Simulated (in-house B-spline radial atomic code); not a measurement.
**Fm⁵⁸⁺: excited configurations**

Aim: the energies of several excited configurations of Fm⁵⁸⁺ above a reference configuration, each from its own self-consistent run.

Method: Dirac-Hartree-Fock, average of configuration, Fermi nucleus, basis-set limit. Code: in-house B-spline radial atomic code version 1.

## (1) What is computed

```
element       : fermium (Z = 100)
charge        : +58
electrons     : 42
configuration : [Kr] 4d6
Hamiltonian   : Dirac-Coulomb
nucleus       : Fermi, rms radius 5.885 fm
```

Outer shells as boxes (Hund's rule):

[Kr] 4d6
```
[Kr] core
4d [↑↓][↑ ][↑ ][↑ ][↑ ]
```

The boxes draw the filling by Hund's rule, which heavy ions in jj coupling don't follow; these runs average over all states of the configuration.

The run's settings:

```ini
Z = 100
electrons = 42.0
configuration = [Kr] 4d6
hamiltonian = dirac
method = hf
spin_polarised = False
nucleus = fermi
rms_radius = 5.885171946257791
mass_number = 257
atomic_mass = 257.095105419
speed_of_light = 137.035999084
```

From the earlier run of the reference: total energy -32253.234199 hartree. Levels, eight at most:

| orbital | occupation | energy (eV) | <r> (bohr) |
| --- | --- | --- | --- |
| 3p3/2 | 4 | -8578.70 | 0.1388 |
| 3d3/2 | 4 | -7946.30 | 0.1192 |
| 3d5/2 | 6 | -7672.89 | 0.1247 |
| 4s1/2 | 2 | -4770.93 | 0.2608 |
| 4p1/2 | 2 | -4573.75 | 0.2559 |
| 4p3/2 | 4 | -4107.66 | 0.2845 |
| 4d3/2 | 2.4 | -3823.01 | 0.2718 |
| 4d5/2 | 3.6 | -3733.42 | 0.2795 |

## (2) [Ar] 3d9 4s2 4p5 4d6 6s1 6d1

The settings differ from step 1 so:

```diff
@@ -2,3 +2,3 @@
 electrons = 42.0
-configuration = [Kr] 4d6
+configuration = [Ar] 3d9 4s2 4p5 4d6 6s1 6d1
 hamiltonian = dirac
```

Main fields of the result record, rounded:

```text
status: converged
scf [iteration, energy, orbital gradient]:
  - [1, -31752.9841404, 16.9]
  - [2, -31926.1389997, 1.62]
  - [3, -31928.7751185, 0.697]
  - [4, -31929.2701899, 0.3]
  - [5, -31929.3820322, 0.0415]
  - [6, -31929.3841502, 0.000448]
  - [7, -31929.3841504, 3.17e-06]
  - [8, -31929.3841504, 3.95e-08]
energy [hartree]: {"total": -31929.3841504, "kinetic": 41849.0147001, "nuclear": -79231.3777991, "coulomb": 5842.20853547, "exact_exchange": -389.229586783}
breit [hartree]: {"gaunt": 54.72919, "retardation": -5.578727, "frequency_dependence": -1.500865}
qed [hartree]: {"self_energy": 49.24699, "uehling": -14.0972, "wichmann_kroll": 0.8186416}
recoil [hartree]: 0.03931593
total_with_corrections [hartree]: -31845.7268008
orbitals [hartree, bohr; first row names the columns]:
  - ["name", "occ", "eps", "<r>"]
  - ["1s1/2", 2.0, -5384.2548, 0.012005]
  - ["2s1/2", 2.0, -1148.8801, 0.049412]
  - ["2p1/2", 2.0, -1114.7376, 0.039526]
  - ["2p3/2", 4.0, -899.32673, 0.050827]
  - ["3s1/2", 2.0, -389.54719, 0.12758]
  - ["3p1/2", 2.0, -374.28402, 0.11925]
  - ["3p3/2", 4.0, -321.43565, 0.1383]
  - ["3d3/2", 3.6, -298.98646, 0.11842]
  - ["3d5/2", 5.4, -288.80968, 0.12386]
  - ["4s1/2", 2.0, -179.02804, 0.25843]
  - ["4p1/2", 1.6667, -172.06112, 0.25325]
  - ["4p3/2", 3.3333, -154.54338, 0.28127]
  - ["4d3/2", 2.4, -144.19821, 0.26833]
  - ["4d5/2", 3.6, -140.8078, 0.27588]
  - ["6s1/2", 1.0, -64.981613, 0.68504]
  - ["6d3/2", 0.4, -56.570404, 0.73575]
  - ["6d5/2", 0.6, -55.76986, 0.74696]
sum_r [bohr^k]: {"-1": 792.6097, "1": 7.488417, "2": 2.56596}
energy_minus_base [hartree]: 323.850048
energy_minus_base_with_corrections [hartree]: 323.314385
```

It took 0.77 s on 1 thread, shared host.

energy_minus_base is the energy less that of the reference run.

## (3) Configuration [Ar] 3d10 4s2 4p5 4d5 5s1 6g1

The settings differ from step 2 so:

```diff
@@ -2,3 +2,3 @@
 electrons = 42.0
-configuration = [Ar] 3d9 4s2 4p5 4d6 6s1 6d1
+configuration = [Ar] 3d10 4s2 4p5 4d5 5s1 6g1
 hamiltonian = dirac
```

From the record:

```text
status: converged
scf [iteration, energy, orbital gradient]:
  - [1, -31929.1296233, 16.6]
  - [2, -32102.899586, 1.79]
  - [3, -32105.8754574, 0.77]
  - [4, -32106.4255442, 0.33]
  - [5, -32106.5467925, 0.0474]
  - [6, -32106.549385, 0.000452]
  - [7, -32106.5493852, 3.94e-06]
  - [8, -32106.5493852, 5.67e-08]
energy [hartree]: {"total": -32106.5493852, "kinetic": 42035.3721533, "nuclear": -79716.5904707, "coulomb": 5972.75468526, "exact_exchange": -398.085753041}
breit [hartree]: {"gaunt": 55.07099, "retardation": -5.612615, "frequency_dependence": -1.49995}
qed [hartree]: {"self_energy": 49.27804, "uehling": -14.10654, "wichmann_kroll": 0.8191227}
recoil [hartree]: 0.0393963
total_with_corrections [hartree]: -32022.560954
orbitals [hartree, bohr; first row names the columns]:
  - ["name", "occ", "eps", "<r>"]
  - ["1s1/2", 2.0, -5379.4869, 0.012005]
  - ["2s1/2", 2.0, -1144.3047, 0.049426]
  - ["2p1/2", 2.0, -1110.0903, 0.039539]
  - ["2p3/2", 4.0, -894.78434, 0.050854]
  - ["3s1/2", 2.0, -386.41509, 0.12787]
  - ["3p1/2", 2.0, -371.05426, 0.11956]
  - ["3p3/2", 4.0, -318.52082, 0.13872]
  - ["3d3/2", 4.0, -295.45391, 0.119]
  - ["3d5/2", 6.0, -285.36273, 0.1245]
  - ["4s1/2", 2.0, -177.4121, 0.25953]
  - ["4p1/2", 1.6667, -170.32441, 0.2545]
  - ["4p3/2", 3.3333, -153.0148, 0.28279]
  - ["4d3/2", 2.0, -142.66357, 0.26995]
  - ["4d5/2", 3.0, -139.32667, 0.27754]
  - ["5s1/2", 1.0, -99.945947, 0.44737]
  - ["6g7/2", 0.44444, -50.02373, 0.71037]
  - ["6g9/2", 0.55556, -49.917509, 0.71262]
sum_r [bohr^k]: {"-1": 797.4621, "1": 7.095488, "2": 2.16369}
energy_minus_base [hartree]: 146.684814
energy_minus_base_with_corrections [hartree]: 146.480231
```

Wall time 0.93 s (1 thread, shared host).

## (4) The excitation energies

| net move | configuration | energy above the reference (eV) | with Breit, QED, recoil (eV) | largest <r> (bohr) |
| --- | --- | --- | --- | --- |
| 4d, 4p → 5s, 6g | [Ar] 3d10 4s2 4p5 4d5 5s1 6g1 | 3991.50 | 3985.93 | 0.713 |
| 3d, 4p → 6d, 6s | [Ar] 3d9 4s2 4p5 4d6 6s1 6d1 | 8812.41 | 8797.83 | 0.747 |

The lowest of them is 4d, 4p → 5s, 6g at 3991.50 eV and the highest 3d, 4p → 6d, 6s at 8812.41 eV. Koopmans' estimate of the ionisation threshold is 3733.42 eV; 2 configurations exceed it by over 2 % and could autoionise. Two partly filled shells share a symmetry and can mix in the average, which may lower the energy, for: 3d, 4p → 6d, 6s. These are averages over configurations, without correlation, not spectroscopic levels.
